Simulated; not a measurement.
# TiN+ (quintet): PBE, r2SCAN, PBE0, B3LYP, wB97M-V, B2PLYP, RPA-PBE over vertical gaps between states, def2-TZVPP

Aim: run TiN+ (quintet) with these functionals over vertical gaps between states, and hold them against the top wave-function level at the same points.

Program: an electronic-structure code, Gaussian basis. Level of theory: def2-TZVPP, all electrons in the functionals, frozen cores in the correlation of double hybrids and RPA. These are calculated values, not measurements.

The runs, in order: PBE, r2SCAN, PBE0, B3LYP, wB97M-V, B2PLYP, RPA-PBE, at charge 1, quintet; charge 1, triplet; charge 1, septet.

10 further runs of the same task are left out: 7 for a known fault of the program, 3 set aside as unsound or not needed.

### Step 1. The system

The geometry is a PBE0/def2-TZVP stationary point (not a proven minimum).

2 atoms, charge 1, spin multiplicity 5.

Atoms are counted from 1 here; the program's logs count them from 0.

Bond lengths: Ti1–N2 1.985 Å.

No dispersion term is added; wB97M-V holds VV10 nonlocal correlation. B3LYP takes the VWN-RPA correlation.

The geometry shown and the zero of energy belong to the point charge 1, quintet. The yardstick, UCCSD(T), and other wave-function levels (R restricted, U unrestricted, valence and pair active spaces) come from earlier runs.

### Step 2. PBE, charge 1, quintet

in.yaml reads:

```yaml
crystal:
  periodic: [false, false, false]
  atoms:
    - {symbol: Ti, position_ang: [0.000000, 0.000000, 0.000000]}
    - {symbol: N, position_ang: [0.000000, 0.000000, 1.984600]}
basis:
  gaussian: {orbitals: def2-TZVPP}
total_charge: 1
magnetization: {spin_polarized: true, initial_magnetization: 4}
hamiltonian: {xc: {name: PBE}}
output: {orbitals: {seedname: orbitals}}
```

Run with:

```bash
> dft run in.yaml --threads 2 --pin off --events-out ev --progress --plain --max-ram 16896MiB --backend cuda --devices 0, --max-vram 18GiB
```

Log:

```text
Functional definition: PBE
  name "PBE"
  cite "Perdew, Burke & Ernzerhof, Phys. Rev. Lett. 77, 3865 (1996) doi:10.1103/PhysRevLett.77.3865"
  parent pbe
  parameter kappa = 0.804
  parameter beta = 0.06672455060314922
  exchange = pbe_x(kappa = kappa, mu = beta*pi^2/3)
  correlation = pbe_c(beta = beta)
587 factors; their error is unknown
mean field evaluation 1: about -24572.1943 eV, gradient 5.1e1 eV
mean field evaluation 2: about -24455.7769 eV, gradient 1.1e2 eV
mean field evaluation 4: about -24581.3088 eV, gradient 3.2e1 eV
mean field evaluation 8: about -24584.9434 eV, gradient 3.6e0 eV
mean field evaluation 16: about -24585.0161 eV, gradient 2.8e0 eV
mean field evaluation 32: about -24585.0721 eV, gradient 1.1e-5 eV
mean field evaluation 64: about -24584.9536 eV, gradient 1.3e0 eV
mean field evaluation 96: about -24584.8776 eV, gradient 6.4e0 eV
mean field evaluation 128: about -24584.8119 eV, gradient 3.9e-2 eV
mean field evaluation 160: about -24584.8707 eV, gradient 7.8e-1 eV
mean field evaluation 192: about -24585.0518 eV, gradient 9.8e-1 eV
mean field -24585.07208581 eV, -903.4847347931 hartree, gradient 7.2e-6 eV, S^2 6.003491; 13 other end points of the search recorded, 0 dependent functions left out
reference -24585.07213031 eV, -903.4847364284 hartree; 16, 12 occupied and 79, 83 virtual orbitals, 587 factors
Total energy: -24585.07213031 eV, -903.4847364284 hartree
```

It took 6 s on 1 × H100 (card shared with other runs) with 2 threads of AMD EPYC 7R13, shared host; peak host memory 0.81 GiB.

From the report: ⟨S²⟩ of the determinant 6.003 (pure quintet: 6.00).

### Step 3. PBE, charge 1, triplet

in.yaml: that of step 2 with these lines changed.

```diff
@@ -8,3 +8,3 @@
 total_charge: 1
-magnetization: {spin_polarized: true, initial_magnetization: 4}
+magnetization: {spin_polarized: true, initial_magnetization: 2}
 hamiltonian: {xc: {name: PBE}}
```

Launched as before.

Log, shortened:

```text
Functional definition: PBE
  name "PBE"
  cite "Perdew, Burke & Ernzerhof, Phys. Rev. Lett. 77, 3865 (1996) doi:10.1103/PhysRevLett.77.3865"
  parent pbe
[...]
587 factors; their error is unknown
[...]
mean field -24586.02760021 eV, -903.5198492996 hartree, gradient 3.1e-6 eV, S^2 2.017805; 8 other end points of the search recorded, 0 dependent functions left out
reference -24586.02764326 eV, -903.5198508817 hartree; 15, 13 occupied and 80, 82 virtual orbitals, 587 factors
Total energy: -24586.02764326 eV, -903.5198508817 hartree
```

Wall time 12 s (1 × H100 (card shared with other runs) with 2 threads of AMD EPYC 7R13, shared host); peak host memory 0.81 GiB.

From the report: ⟨S²⟩ of the determinant 2.018 (pure triplet: 2.00).

From charge 1, quintet: -92.2 kJ/mol.

### Step 4. PBE, charge 1, septet

in.yaml: that of step 3 with these lines changed.

```diff
@@ -8,3 +8,3 @@
 total_charge: 1
-magnetization: {spin_polarized: true, initial_magnetization: 2}
+magnetization: {spin_polarized: true, initial_magnetization: 6}
 hamiltonian: {xc: {name: PBE}}
```

Same command.

Log, shortened:

```text
Functional definition: PBE
  name "PBE"
  cite "Perdew, Burke & Ernzerhof, Phys. Rev. Lett. 77, 3865 (1996) doi:10.1103/PhysRevLett.77.3865"
  parent pbe
[...]
587 factors; their error is unknown
[...]
mean field -24582.73303108 eV, -903.3987761173 hartree, gradient 5.1e-6 eV, S^2 12.002113; 25 other end points of the search recorded, 0 dependent functions left out
reference -24582.73308109 eV, -903.3987779551 hartree; 17, 11 occupied and 78, 84 virtual orbitals, 587 factors
Total energy: -24582.73308109 eV, -903.3987779551 hartree
```

It took 10 s on 1 × H100 (card shared with other runs) with 2 threads of AMD EPYC 7R13, shared host; peak host memory 0.81 GiB.

From the report: ⟨S²⟩ of the determinant 12.002 (pure septet: 12.00).

From charge 1, quintet: +225.7 kJ/mol.

### Step 5. r2SCAN, charge 1, quintet

in.yaml reads:

```yaml
crystal:
  periodic: [false, false, false]
  atoms:
    - {symbol: Ti, position_ang: [0.000000, 0.000000, 0.000000]}
    - {symbol: N, position_ang: [0.000000, 0.000000, 1.984600]}
basis:
  gaussian: {orbitals: def2-TZVPP}
total_charge: 1
magnetization: {spin_polarized: true, initial_magnetization: 4}
hamiltonian: {xc: {name: r2SCAN}}
```

The command is unchanged.

Log, shortened:

```text
Functional definition: r2SCAN
  name "r2SCAN"
  cite "Furness, Kaplan, Ning, Perdew & Sun, J. Phys. Chem. Lett. 11, 8208 (2020) doi:10.1021/acs.jpclett.0c02405"
  cite "Furness, Kaplan, Ning, Perdew & Sun, J. Phys. Chem. Lett. 11, 9248 (2020) doi:10.1021/acs.jpclett.0c03077"
  parent r2scan
[...]
587 factors; their error is unknown
[...]
mean field -24591.38773225 eV, -903.7168305190 hartree, gradient 2.0e-6 eV, S^2 6.006754; 20 other end points of the search recorded, 0 dependent functions left out
reference -24591.38774937 eV, -903.7168311479 hartree; 16, 12 occupied and 79, 83 virtual orbitals, 587 factors
Total energy: -24591.38774937 eV, -903.7168311479 hartree
```

It took 16 s on 1 × H100 (card shared with other runs) with 2 threads of AMD EPYC 7R13, shared host; peak host memory 0.85 GiB.

From the report: ⟨S²⟩ of the determinant 6.007 (pure quintet: 6.00).

### Step 6. r2SCAN, charge 1, triplet

in.yaml: that of step 5 with these lines changed.

```diff
@@ -8,3 +8,4 @@
 total_charge: 1
-magnetization: {spin_polarized: true, initial_magnetization: 4}
+magnetization: {spin_polarized: true, initial_magnetization: 2}
 hamiltonian: {xc: {name: r2SCAN}}
+output: {forces: true}
```

Launched as before.

Log, shortened:

```text
Functional definition: r2SCAN
  name "r2SCAN"
  cite "Furness, Kaplan, Ning, Perdew & Sun, J. Phys. Chem. Lett. 11, 8208 (2020) doi:10.1021/acs.jpclett.0c02405"
  cite "Furness, Kaplan, Ning, Perdew & Sun, J. Phys. Chem. Lett. 11, 9248 (2020) doi:10.1021/acs.jpclett.0c03077"
  parent r2scan
[...]
587 factors; their error is unknown
[...]
mean field -24591.98150081 eV, -903.7386511112 hartree, gradient 1.8e-6 eV, S^2 2.318906; 24 other end points of the search recorded, 0 dependent functions left out
[...]
reference -24591.98151751 eV, -903.7386517247 hartree; 15, 13 occupied and 80, 82 virtual orbitals, 587 factors
Total energy: -24591.98151751 eV, -903.7386517247 hartree
Atom 0 at     0.000000     0.000000     0.000000 Å, force    -0.000000     0.000000     4.265581 eV/Å
Atom 1 at     0.000000     0.000000     1.984600 Å, force     0.000000    -0.000000    -4.265581 eV/Å
Dipole moment:    -0.000000     0.000000    -1.311335 e Å
```

It took 19 s on 1 × H100 (card shared with other runs) with 2 threads of AMD EPYC 7R13, shared host; peak host memory 0.84 GiB.

From the report: ⟨S²⟩ of the determinant 2.319 (pure triplet: 2.00).

From charge 1, quintet: -57.3 kJ/mol.

### Step 7. r2SCAN, charge 1, septet

in.yaml: that of step 6 with these lines changed.

```diff
@@ -8,4 +8,3 @@
 total_charge: 1
-magnetization: {spin_polarized: true, initial_magnetization: 2}
+magnetization: {spin_polarized: true, initial_magnetization: 6}
 hamiltonian: {xc: {name: r2SCAN}}
-output: {forces: true}
```

Same command.

Log, shortened:

```text
Functional definition: r2SCAN
  name "r2SCAN"
  cite "Furness, Kaplan, Ning, Perdew & Sun, J. Phys. Chem. Lett. 11, 8208 (2020) doi:10.1021/acs.jpclett.0c02405"
  cite "Furness, Kaplan, Ning, Perdew & Sun, J. Phys. Chem. Lett. 11, 9248 (2020) doi:10.1021/acs.jpclett.0c03077"
  parent r2scan
[...]
587 factors; their error is unknown
[...]
mean field -24589.64415493 eV, -903.6527552342 hartree, gradient 2.5e-6 eV, S^2 12.004488; 25 other end points of the search recorded, 0 dependent functions left out
reference -24589.64417381 eV, -903.6527559281 hartree; 17, 11 occupied and 78, 84 virtual orbitals, 587 factors
Total energy: -24589.64417381 eV, -903.6527559281 hartree
```

Run time: 24 s. Hardware: 1 × H100 (card shared with other runs) with 2 threads of AMD EPYC 7R13, shared host; peak host memory 0.84 GiB.

From the report: ⟨S²⟩ of the determinant 12.004 (pure septet: 12.00).

From charge 1, quintet: +168.2 kJ/mol.

### Step 8. PBE0, charge 1, quintet

in.yaml: that of step 7 with these lines changed.

```diff
@@ -8,3 +8,4 @@
 total_charge: 1
-magnetization: {spin_polarized: true, initial_magnetization: 6}
-hamiltonian: {xc: {name: r2SCAN}}
+magnetization: {spin_polarized: true, initial_magnetization: 4}
+hamiltonian: {xc: {name: PBE0}}
+output: {orbitals: {seedname: orbitals}}
```

Launched as before.

Log, shortened:

```text
Functional definition: PBE0
  name "PBE0"
  cite "Adamo & Barone, J. Chem. Phys. 110, 6158 (1999) doi:10.1063/1.478522"
  cite "Perdew, Burke & Ernzerhof, Phys. Rev. Lett. 77, 3865 (1996) doi:10.1103/PhysRevLett.77.3865"
  parent pbe
[...]
667 factors; their error is unknown
[...]
mean field -24585.91775952 eV, -903.5158127288 hartree, gradient 2.8e-6 eV, S^2 6.004357; 8 other end points of the search recorded, 0 dependent functions left out
reference -24585.91779611 eV, -903.5158140734 hartree; 16, 12 occupied and 79, 83 virtual orbitals, 667 factors
Total energy: -24585.91779611 eV, -903.5158140734 hartree
```

It took 3.3 s on 1 × H100 (card shared with other runs) with 2 threads of AMD EPYC 7R13, shared host; peak host memory 0.83 GiB.

From the report: ⟨S²⟩ of the determinant 6.004 (pure quintet: 6.00).

### Step 9. PBE0, charge 1, triplet

in.yaml: that of step 8 with these lines changed.

```diff
@@ -8,4 +8,4 @@
 total_charge: 1
-magnetization: {spin_polarized: true, initial_magnetization: 4}
+magnetization: {spin_polarized: true, initial_magnetization: 2}
 hamiltonian: {xc: {name: PBE0}}
-output: {orbitals: {seedname: orbitals}}
+output: {forces: true, orbitals: {seedname: orbitals}}
```

Same command.

Log, shortened:

```text
Functional definition: PBE0
  name "PBE0"
  cite "Adamo & Barone, J. Chem. Phys. 110, 6158 (1999) doi:10.1063/1.478522"
  cite "Perdew, Burke & Ernzerhof, Phys. Rev. Lett. 77, 3865 (1996) doi:10.1103/PhysRevLett.77.3865"
  parent pbe
[...]
667 factors; their error is unknown
[...]
mean field -24586.18390895 eV, -903.5255935398 hartree, gradient 2.5e-6 eV, S^2 2.535147; 19 other end points of the search recorded, 0 dependent functions left out
[...]
reference -24586.18394353 eV, -903.5255948108 hartree; 15, 13 occupied and 80, 82 virtual orbitals, 667 factors
Total energy: -24586.18394353 eV, -903.5255948108 hartree
Atom 0 at     0.000000     0.000000     0.000000 Å, force    -0.000000     0.000000     3.537388 eV/Å
Atom 1 at     0.000000     0.000000     1.984600 Å, force     0.000000    -0.000000    -3.537388 eV/Å
Dipole moment:    -0.000000     0.000000    -1.306610 e Å
```

Run time: 8.5 s. Hardware: 1 × H100 (card shared with other runs) with 2 threads of AMD EPYC 7R13, shared host; peak host memory 0.83 GiB.

From the report: ⟨S²⟩ of the determinant 2.535 (pure triplet: 2.00). The determinant is far from a pure spin state, so its energy mixes those of several spin states (harmless only where they are near-degenerate, as at dissociation).

From charge 1, quintet: -25.7 kJ/mol.

### Step 10. PBE0, charge 1, septet

in.yaml: that of step 9 with these lines changed.

```diff
@@ -8,4 +8,4 @@
 total_charge: 1
-magnetization: {spin_polarized: true, initial_magnetization: 2}
+magnetization: {spin_polarized: true, initial_magnetization: 6}
 hamiltonian: {xc: {name: PBE0}}
-output: {forces: true, orbitals: {seedname: orbitals}}
+output: {orbitals: {seedname: orbitals}}
```

The command is unchanged.

Log, shortened:

```text
Functional definition: PBE0
  name "PBE0"
  cite "Adamo & Barone, J. Chem. Phys. 110, 6158 (1999) doi:10.1063/1.478522"
  cite "Perdew, Burke & Ernzerhof, Phys. Rev. Lett. 77, 3865 (1996) doi:10.1103/PhysRevLett.77.3865"
  parent pbe
[...]
667 factors; their error is unknown
[...]
mean field -24584.02120585 eV, -903.4461156668 hartree, gradient 5.4e-6 eV, S^2 12.002738; 9 other end points of the search recorded, 0 dependent functions left out
reference -24584.02124324 eV, -903.4461170410 hartree; 17, 11 occupied and 78, 84 virtual orbitals, 667 factors
Total energy: -24584.02124324 eV, -903.4461170410 hartree
```

Run time: 4.1 s. Hardware: 1 × H100 (card shared with other runs) with 2 threads of AMD EPYC 7R13, shared host; peak host memory 0.82 GiB.

From the report: ⟨S²⟩ of the determinant 12.003 (pure septet: 12.00).

From charge 1, quintet: +183.0 kJ/mol.

### Step 11. B3LYP, charge 1, quintet

in.yaml reads:

```yaml
crystal:
  periodic: [false, false, false]
  atoms:
    - {symbol: Ti, position_ang: [0.000000, 0.000000, 0.000000]}
    - {symbol: N, position_ang: [0.000000, 0.000000, 1.984600]}
basis:
  gaussian: {orbitals: def2-TZVPP}
total_charge: 1
magnetization: {spin_polarized: true, initial_magnetization: 4}
hamiltonian: {xc: {name: B3LYP}}
```

The command is unchanged.

Log, shortened:

```text
Functional definition: B3LYP
  name "B3LYP"
  cite "Stephens, Devlin, Chabalowski & Frisch, J. Phys. Chem. 98, 11623 (1994) doi:10.1021/j100096a001"
  cite "Becke, Phys. Rev. A 38, 3098 (1988) doi:10.1103/PhysRevA.38.3098"
  cite "Lee, Yang & Parr, Phys. Rev. B 37, 785 (1988) doi:10.1103/PhysRevB.37.785"
  cite "Vosko, Wilk & Nusair, Can. J. Phys. 58, 1200 (1980) doi:10.1139/p80-159"
[...]
653 factors; their error is unknown
[...]
mean field -24593.43461243 eV, -903.7920519781 hartree, gradient 7.9e-6 eV, S^2 6.004401; 7 other end points of the search recorded, 0 dependent functions left out
reference -24593.43482146 eV, -903.7920596598 hartree; 16, 12 occupied and 79, 83 virtual orbitals, 653 factors
Total energy: -24593.43482146 eV, -903.7920596598 hartree
```

It took 3.6 s on 1 × H100 (card shared with other runs) with 2 threads of AMD EPYC 7R13, shared host; peak host memory 0.82 GiB.

From the report: ⟨S²⟩ of the determinant 6.004 (pure quintet: 6.00).

### Step 12. B3LYP, charge 1, triplet

in.yaml: that of step 11 with these lines changed.

```diff
@@ -8,3 +8,3 @@
 total_charge: 1
-magnetization: {spin_polarized: true, initial_magnetization: 4}
+magnetization: {spin_polarized: true, initial_magnetization: 2}
 hamiltonian: {xc: {name: B3LYP}}
```

The command is unchanged.

Log, shortened:

```text
Functional definition: B3LYP
  name "B3LYP"
  cite "Stephens, Devlin, Chabalowski & Frisch, J. Phys. Chem. 98, 11623 (1994) doi:10.1021/j100096a001"
  cite "Becke, Phys. Rev. A 38, 3098 (1988) doi:10.1103/PhysRevA.38.3098"
  cite "Lee, Yang & Parr, Phys. Rev. B 37, 785 (1988) doi:10.1103/PhysRevB.37.785"
  cite "Vosko, Wilk & Nusair, Can. J. Phys. 58, 1200 (1980) doi:10.1139/p80-159"
[...]
653 factors; their error is unknown
[...]
mean field -24593.86678529 eV, -903.8079340376 hartree, gradient 2.4e-6 eV, S^2 2.392304; 14 other end points of the search recorded, 0 dependent functions left out
reference -24593.86699112 eV, -903.8079416020 hartree; 15, 13 occupied and 80, 82 virtual orbitals, 653 factors
Total energy: -24593.86699112 eV, -903.8079416020 hartree
```

Wall time 9.5 s (1 × H100 (card shared with other runs) with 2 threads of AMD EPYC 7R13, shared host); peak host memory 0.83 GiB.

From the report: ⟨S²⟩ of the determinant 2.392 (pure triplet: 2.00).

From charge 1, quintet: -41.7 kJ/mol.

### Step 13. B3LYP, charge 1, septet

in.yaml: that of step 12 with these lines changed.

```diff
@@ -8,3 +8,3 @@
 total_charge: 1
-magnetization: {spin_polarized: true, initial_magnetization: 2}
+magnetization: {spin_polarized: true, initial_magnetization: 6}
 hamiltonian: {xc: {name: B3LYP}}
```

Same command.

Log, shortened:

```text
Functional definition: B3LYP
  name "B3LYP"
  cite "Stephens, Devlin, Chabalowski & Frisch, J. Phys. Chem. 98, 11623 (1994) doi:10.1021/j100096a001"
  cite "Becke, Phys. Rev. A 38, 3098 (1988) doi:10.1103/PhysRevA.38.3098"
  cite "Lee, Yang & Parr, Phys. Rev. B 37, 785 (1988) doi:10.1103/PhysRevB.37.785"
  cite "Vosko, Wilk & Nusair, Can. J. Phys. 58, 1200 (1980) doi:10.1139/p80-159"
[...]
653 factors; their error is unknown
[...]
mean field -24591.34227163 eV, -903.7151598721 hartree, gradient 7.8e-6 eV, S^2 12.003200; 12 other end points of the search recorded, 0 dependent functions left out
reference -24591.34247497 eV, -903.7151673444 hartree; 17, 11 occupied and 78, 84 virtual orbitals, 653 factors
Total energy: -24591.34247497 eV, -903.7151673444 hartree
```

Run time: 8 s. Hardware: 1 × H100 (card shared with other runs) with 2 threads of AMD EPYC 7R13, shared host; peak host memory 0.82 GiB.

From the report: ⟨S²⟩ of the determinant 12.003 (pure septet: 12.00).

From charge 1, quintet: +201.9 kJ/mol.

### Step 14. wB97M-V, charge 1, quintet

in.yaml: that of step 13 with these lines changed.

```diff
@@ -8,3 +8,4 @@
 total_charge: 1
-magnetization: {spin_polarized: true, initial_magnetization: 6}
-hamiltonian: {xc: {name: B3LYP}}
+magnetization: {spin_polarized: true, initial_magnetization: 4}
+hamiltonian: {xc: {name: wB97M-V}}
+output: {orbitals: {seedname: orbitals}}
```

Same command.

Log, shortened:

```text
Functional definition: wB97M-V
  name "wB97M-V"
  cite "Mardirossian & Head-Gordon, J. Chem. Phys. 144, 214110 (2016) doi:10.1063/1.4952647"
  cite "Becke, J. Chem. Phys. 107, 8554 (1997) doi:10.1063/1.475007"
  cite "Vydrov & Van Voorhis, J. Chem. Phys. 133, 244103 (2010) doi:10.1063/1.3521275"
  # Of w^i u^j: cxij and so on, Table III.
[...]
  gx(w, u) = 1 - cx + cx01*u + cx10*w
  gss(w, u) = css00 + css04*u^4 + css10*w + css20*w^2 + css43*w^4*u^3
  gos(w, u) = cos00 + cos10*w + (cos20 + cos21*u)*w^2 + (cos60 + cos61*u)*w^6
[...]
      + integral(e_c_pw_mod_opposite_spin*gos(b97_w_opposite, b97_u_opposite)) + vv10(b, c)
619 factors; their error is unknown
110 factors; integrals over basis functions are off by at most 1.7e-4 eV
[...]
mean field -24591.09062635 eV, -903.7059120786 hartree, gradient 2.8e-6 eV, S^2 6.005617; 9 other end points of the search recorded, 0 dependent functions left out
reference -24591.09067769 eV, -903.7059139651 hartree; 16, 12 occupied and 79, 83 virtual orbitals, 619 factors
Total energy: -24591.09067769 eV, -903.7059139651 hartree
```

Run time: 6.5 s. Hardware: 1 × H100 (card shared with other runs) with 2 threads of AMD EPYC 7R13, shared host; peak host memory 0.92 GiB.

From the report: ⟨S²⟩ of the determinant 6.006 (pure quintet: 6.00).

### Step 15. wB97M-V, charge 1, triplet

in.yaml: that of step 14 with these lines changed.

```diff
@@ -8,4 +8,4 @@
 total_charge: 1
-magnetization: {spin_polarized: true, initial_magnetization: 4}
+magnetization: {spin_polarized: true, initial_magnetization: 2}
 hamiltonian: {xc: {name: wB97M-V}}
-output: {orbitals: {seedname: orbitals}}
+output: {forces: true, orbitals: {seedname: orbitals}}
```

Same command.

Log, shortened:

```text
Functional definition: wB97M-V
  name "wB97M-V"
  cite "Mardirossian & Head-Gordon, J. Chem. Phys. 144, 214110 (2016) doi:10.1063/1.4952647"
  cite "Becke, J. Chem. Phys. 107, 8554 (1997) doi:10.1063/1.475007"
  cite "Vydrov & Van Voorhis, J. Chem. Phys. 133, 244103 (2010) doi:10.1063/1.3521275"
  # Of w^i u^j: cxij and so on, Table III.
[...]
  gx(w, u) = 1 - cx + cx01*u + cx10*w
  gss(w, u) = css00 + css04*u^4 + css10*w + css20*w^2 + css43*w^4*u^3
  gos(w, u) = cos00 + cos10*w + (cos20 + cos21*u)*w^2 + (cos60 + cos61*u)*w^6
[...]
      + integral(e_c_pw_mod_opposite_spin*gos(b97_w_opposite, b97_u_opposite)) + vv10(b, c)
619 factors; their error is unknown
110 factors; integrals over basis functions are off by at most 1.7e-4 eV
[...]
mean field -24591.31642846 eV, -903.7142101530 hartree, gradient 6.9e-6 eV, S^2 2.617922; 18 other end points of the search recorded, 0 dependent functions left out
[...]
reference -24591.31648089 eV, -903.7142120796 hartree; 15, 13 occupied and 80, 82 virtual orbitals, 619 factors
Total energy: -24591.31648089 eV, -903.7142120796 hartree
Atom 0 at     0.000000     0.000000     0.000000 Å, force    -0.000000     0.000000     3.015096 eV/Å
Atom 1 at     0.000000     0.000000     1.984600 Å, force     0.000000    -0.000000    -3.015096 eV/Å
Dipole moment:    -0.000000     0.000000    -1.337418 e Å
```

Wall time 37 s (1 × H100 (card shared with other runs) with 2 threads of AMD EPYC 7R13, shared host); peak host memory 0.94 GiB.

From the report: ⟨S²⟩ of the determinant 2.618 (pure triplet: 2.00). The determinant is far from a pure spin state, so its energy mixes those of several spin states (harmless only where they are near-degenerate, as at dissociation).

From charge 1, quintet: -21.8 kJ/mol.

(Part 1 of 2 ends here.)
